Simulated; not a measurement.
# AlInSb2 (R3m): notebook

Runs on AlInSb2. Level: PBEsol. Tasks: relaxation of cell and atoms.

All numbers are computed with an electronic-structure code; they aren't measurements. Logs are shortened: lines on timing, memory, paths and dates and some standing lists are left out, and cuts for length are marked.

**1. Starting point**

The structure is trigonal, space group R3m (No. 160). The conventional cell has a = 4.552 Å, b = 4.552 Å, c = 22.209 Å, α = 90.00°, β = 90.00°, γ = 120.00°. Around Sb (site symmetry 3m) lie 3 Al at 2.75 Å and 1 In at 2.87 Å. Around Sb (site symmetry 3m) lie 1 Al at 2.68 Å and 3 In at 2.82 Å. In (site symmetry 3m) is surrounded by 4 Sb at 2.82 to 2.87 Å. Around Al (site symmetry 3m) lie 4 Sb at 2.68 to 2.75 Å.

The cell comes from a database or a generator and needn't be the stable form of this composition.

**2. Relaxation of cell and atoms, PBEsol**

Contents of input.yaml:

```yaml
crystal:
  lattice:
    - [2.2762381611, 1.3141867151, 7.4029220685]
    - [-2.2762381611, 1.3141867151, 7.4029220685]
    - [0.0, -2.6283734301, 7.4029220685]
  atoms:
    - { symbol: Sb, position: [0.629403, 0.629403, 0.629403] }
    - { symbol: Sb, position: [0.120565, 0.120565, 0.120565] }
    - { symbol: In, position: [0.500326, 0.500326, 0.500326] }
    - { symbol: Al, position: [0.999706, 0.999706, 0.999706] }
hamiltonian:
  xc: pbesol
  pseudopotentials: { kind: paw }
kpoints:
  mp_grid: { grid: [7, 7, 7] }
scf:
  occupations: { method: fermi_dirac, width: 0.05 }
output:
  forces: true
  stress: true
  eigenvalues: true
relax:
  f_tol: 0.01
  max_steps: 40
  cell: { stress_tol: 0.05 }
```

Potentials or basis: built-in PAW.

Run with:

```bash
dft run input.yaml --threads 2 --pin off --max-ram 5632MiB --backend cpu --events-out ev --progress --plain --runs-dir out
```

Standard output:

```text
Warning: RAYON_NUM_THREADS=2 ignored (pool sized by the plan → 2); use --threads N
basis.fft_grid_basis auto: the FFT boxes are laid along the combinations [[1, 0, -1], [0, 1, -1], [0, 0, 1]] of the cell's own vectors, 4.552, 4.552 and 7.856 Å long. The dense box has 32×32×54 points. Along the cell's own vectors, as sized, it would have 54×54×54, 2.85 times as many. Of the 6 symmetry operations that the crystal satisfies within crystal.symmetry.tolerance (time reversal apart; of a slab, those that keep its plane) the dense box along the cell's own vectors carries 6, and the one as laid loses 4 of those. basis.fft_grid_basis: typed keeps the cell's own vectors: state it where this run's energies or levels are differenced outside the engine with another run's, or held beside a run that keeps those vectors.
Engine: dft, aarch64-unknown-linux-gnu
Pseudopotentials: kind: paw
Pseudopotential: Sb, paw, valence charge 15, recommended cutoff 420 eV (normal), Sb.paw
Pseudopotential: In, paw, valence charge 13, recommended cutoff 420 eV (normal), In.paw
Pseudopotential: Al, paw, valence charge 3, recommended cutoff 420 eV (normal), Al.paw
Functional definition: PBEsol
  exchange = pbesol_x
  correlation = pbesol_c
Crystal: 4 atoms, lattice volume = 132.871 Å³
Basis set: ecut = 420 eV, 2587 PW (Γ), FFT grids on a1−a3, a2−a3, a3, exchange–correlation on 64×64×108 points (8 copies of the dense FFT grid, shifted against one another)
Bands: 28, of which v1, the nominal top of the filled ones, is band 23 counted from 1 (22 counted from 0)
Symmetry: 6 space group operations
Space group: R3m (ITA 160), of the structure as read, at distance tolerance 5.1e-5 Å
k-points: 44 of 343 (time reversal used)
Non-local potential: Sb, projectors of the file, l = 0: 2, l = 1: 2, l = 2: 2, l = 3: 2
Non-local potential: In, projectors of the file, l = 0: 2, l = 1: 2, l = 2: 2, l = 3: 2
Non-local potential: Al, projectors of the file, l = 0: 2, l = 1: 2, l = 2: 1
PAW form: soft (Blöchl's): semilocal exchange-correlation on the pseudo side does not see the compensation charge
PAW frozen core: Sb, regenerated for the run's functional, and the local potential with it (the file was generated under x = pbe(κ = 0.804, μ = 0.2195149727645171), c = pbe(β = 0.06672455060314922))
PAW frozen core: In, regenerated for the run's functional, and the local potential with it (the file was generated under x = pbe(κ = 0.804, μ = 0.2195149727645171), c = pbe(β = 0.06672455060314922))
PAW frozen core: Al, regenerated for the run's functional, and the local potential with it (the file was generated under x = pbe(κ = 0.804, μ = 0.2195149727645171), c = pbe(β = 0.06672455060314922))
PAW one-centre angular grid: Sb, 590 points (default); XC on 64 Gauss nodes
PAW one-centre angular grid: In, 590 points (default); XC on 64 Gauss nodes
PAW one-centre angular grid: Al, 110 points (default); XC on 64 Gauss nodes
Initial density: superposition of atomic densities (neutral atoms: chi_scale 0, normalization atom), corrected by the library's trained network
Initial wavefunctions: pseudopotential atomic-orbital guess
Functional: x = pbesol(κ = 0.804, μ = 0.12345679012345678), c = pbesol(β = 0.046)
SCF iter   1: F=—  HF=-18866.434321 eV  |F-HF|=—  |Δ(HF+E_count)|=         —  Δρ=3.36e-3  dr2=3.55e-2  ethr=1.77e-3  ⟨swp⟩=6.7  Hψ=5735  notcnv=0
preconditioner: auto → Resta (q_TF=auto, 2.286 Å⁻¹)  ε∞=3.2  [insulator: Δε(μ)=0.163 eV  Ē_g=11.119 eV  σ=0.050 eV  W_gap=0.62  n_scr=28 (ndim 8)  ℏωp=16.4 eV  f_vac=0.069  D(μ)=0.06/eV (n_scr^D=0)  ε∞_Penn≈3.2]
SCF iter   2: F=—  HF=-18866.422964 eV  |F-HF|=—  |Δ(HF+E_count)|=   1.14e-2  Δρ=1.78e-3  dr2=7.88e-3  ethr=7.73e-5  ⟨swp⟩=2.1  Hψ=1767  notcnv=0  defer=13
[... 66 lines left out ...]
SCF converged after 6 iterations
Free energy (F): -18866.458364 eV
Harris-Foulkes:  -18866.458364 eV  (|F-HF|=7.28e-12)
Internal energy: -18866.458264 eV  (E = F + TS)
E sigma→0 (E₀):  -18866.458314 eV
Entropy (-TS):   -0.000100 eV (-0.025 meV/atom)
Fermi energy:    6.935392 eV
--- Per-component energies (eV) ---
  E_band       = -476.690700
  E_kinetic    = 681.178446
  E_local      = -5352.232272  (includes V_loc(G=0)·N_el)
  E_nonlocal   = 1108.981511
  E_hartree    = 2353.311205
  E_xc         = -526.589737
  E_vxc        = -320.839580  (∫ρ·V_xc dr)
  E_paw        = -13541.166598  (= ΣΔE_a)
  E_vpaw       = -1300.401212  (= ΣTr[D̂ρ^β])
  E_aug_tail   = 0.000019  (compensation charges beyond the density's cutoff)
  E_ewald      = -3590.859593
  E_core_change = 0.918756  (= ΣΔE_core)
  E_smearing   = -0.000100  (= −TS)
  E_closure    = -0.000000  (closes the sum)
  Σ components = -18866.458364   (vs F -18866.458364, Δ=0.00e0)
--- Forces (eV/Å), atoms counted from 1 ---
  atom   1  Sb    -0.00000000     0.00000000     0.00072463
  atom   2  Sb     0.00000000    -0.00000000    -0.00005393
  atom   3  In     0.00000000    -0.00000000    -0.00034780
  atom   4  Al     0.00000000    -0.00000000    -0.00032252
  max |Σ_I F_I| component: 3.82e-7 eV/Å
--- Stress (GPa, compression-positive) ---
       -0.005508       0.000000       0.000000
        0.000000      -0.005508       0.000000
        0.000000       0.000000       0.003785
  P = ⅓ Tr σ = -0.0024 GPa (-0.024 kbar)
--- Band table (eV; the first three rows and the last of 44) ---
  k-point 0: bands = ["-21.7940", "-21.7804", "-21.7804", "-21.7654", "-21.7654", "-21.6564", "-21.6564", "-21.6481", "-21.6332", "-21.6332", "-7.7709", "-7.7408", "-7.7408", "-7.6615", "-7.6615", "-4.0834", "-2.7210", "1.0906", "5.5479", "5.5479", "6.5084", "6.7021", "6.7021", "7.1089", "7.5163", "9.5473", "9.5473", "9.6661"]
  k-point 1: bands = ["-21.7937", "-21.7805", "-21.7802", "-21.7654", "-21.7650", "-21.6565", "-21.6561", "-21.6479", "-21.6333", "-21.6331", "-7.7757", "-7.7413", "-7.7357", "-7.6640", "-7.6611", "-3.9139", "-2.6091", "1.1805", "4.4137", "5.0014", "5.3360", "6.2414", "6.2812", "8.2486", "8.4876", "9.3956", "10.0767", "10.1338"]
  k-point 2: bands = ["-21.7930", "-21.7809", "-21.7799", "-21.7655", "-21.7640", "-21.6567", "-21.6552", "-21.6473", "-21.6336", "-21.6327", "-7.7929", "-7.7359", "-7.7252", "-7.6694", "-7.6589", "-3.4380", "-2.3563", "1.2598", "3.1073", "3.4859", "4.9650", "5.3840", "5.6102", "8.3433", "8.8580", "9.5648", "11.1438", "11.1956"]
  k-point 43: bands = ["-21.7937", "-21.7805", "-21.7802", "-21.7654", "-21.7650", "-21.6565", "-21.6561", "-21.6479", "-21.6333", "-21.6331", "-7.7762", "-7.7408", "-7.7357", "-7.6640", "-7.6610", "-3.4425", "-3.3443", "2.7156", "3.2641", "4.7196", "5.3715", "5.4941", "6.1982", "8.4284", "8.9373", "9.5210", "10.2919", "10.3858"]
--- Relaxed structure (5 steps of the walk, 5 accepted, 1 SCFs on fresh bases) ---
  F+E_penalty+E_count = -18866.45836356 eV   max|allowed force component| = 7.245e-4 eV/Å   (the final SCF, on the basis selected at the relaxed cell)
  cell:  # Å, volume = 127.1097 Å³
    - [2.240065398664881, 1.2933023609379988, 7.31251170686809]
    - [-2.240065398664881, 1.2933023609379988, 7.31251170686809]
    - [1.0076923178400495e-33, -2.586604721826608, 7.312511706876824]
  atoms:
    - { symbol: Sb, position: [0.6291401178144492, 0.6291401178144492, 0.6291401178144491] }
    - { symbol: Sb, position: [0.12070544485426955, 0.12070544485426955, 0.12070544485426954] }
    - { symbol: In, position: [0.5006479697121908, 0.5006479697121908, 0.5006479697121906] }
    - { symbol: Al, position: [0.9995064676190906, 0.9995064676190906, 0.9995064676190903] }
```

Run time: 50 s. Hardware: 2 threads of Arm Neoverse V2, shared host; peak memory 0.47 GiB.

What came out:

- Free energy: -18866.4584 eV
- Relaxed volume: 31.78 Å³/atom
- Relaxed cell: a = 7.757 Å, b = 7.757 Å, c = 7.757 Å, α = 33.57°, β = 33.57°, γ = 33.57°
- Space group after relaxing (to 0.05 Å): R3m (No. 160)
- Energy gained by relaxing: 9.1 meV/atom
- Ionic steps: 6
- Pressure after relaxing: 0.0 GPa
- Band gap on the k mesh: 0.41 eV, direct

Step by step:
```csv
step,energy change (eV),largest force (eV/Å),volume (Å³)
1,0.0000,0.0785,132.87
2,-0.0189,0.2132,123.63
3,-0.0371,0.0668,127.29
4,-0.0374,0.0234,127.27
5,-0.0376,0.0007,127.11
6,-0.0365,0.0007,127.11
```

Final structure:
```xyz
4
Lattice="2.2401 1.2933 7.3125 -2.2401 1.2933 7.3125 0.0000 -2.5866 7.3125" Properties=species:S:1:pos:R:3 pbc="T T T"
Sb    0.0000    0.0000   13.8018
Sb    0.0000    0.0000    2.6480
In    0.0000    0.0000   10.9830
Al    0.0000    0.0000   21.9267
```

Caveat: odd divisions of the mesh miss points on the zone boundary, where band edges often lie, so the gap on the mesh can be too wide; the plane-wave basis is chosen anew once the cell has moved, so the energies of steps on either side of that aren't comparable; spin-orbit coupling is left out, which moves the levels of the heavy elements; the PAW data sets come from PBE, with cores solved anew for the run's functional, which leaves a small shift of forces and pressure.

(Continued in part 2 of 2.)
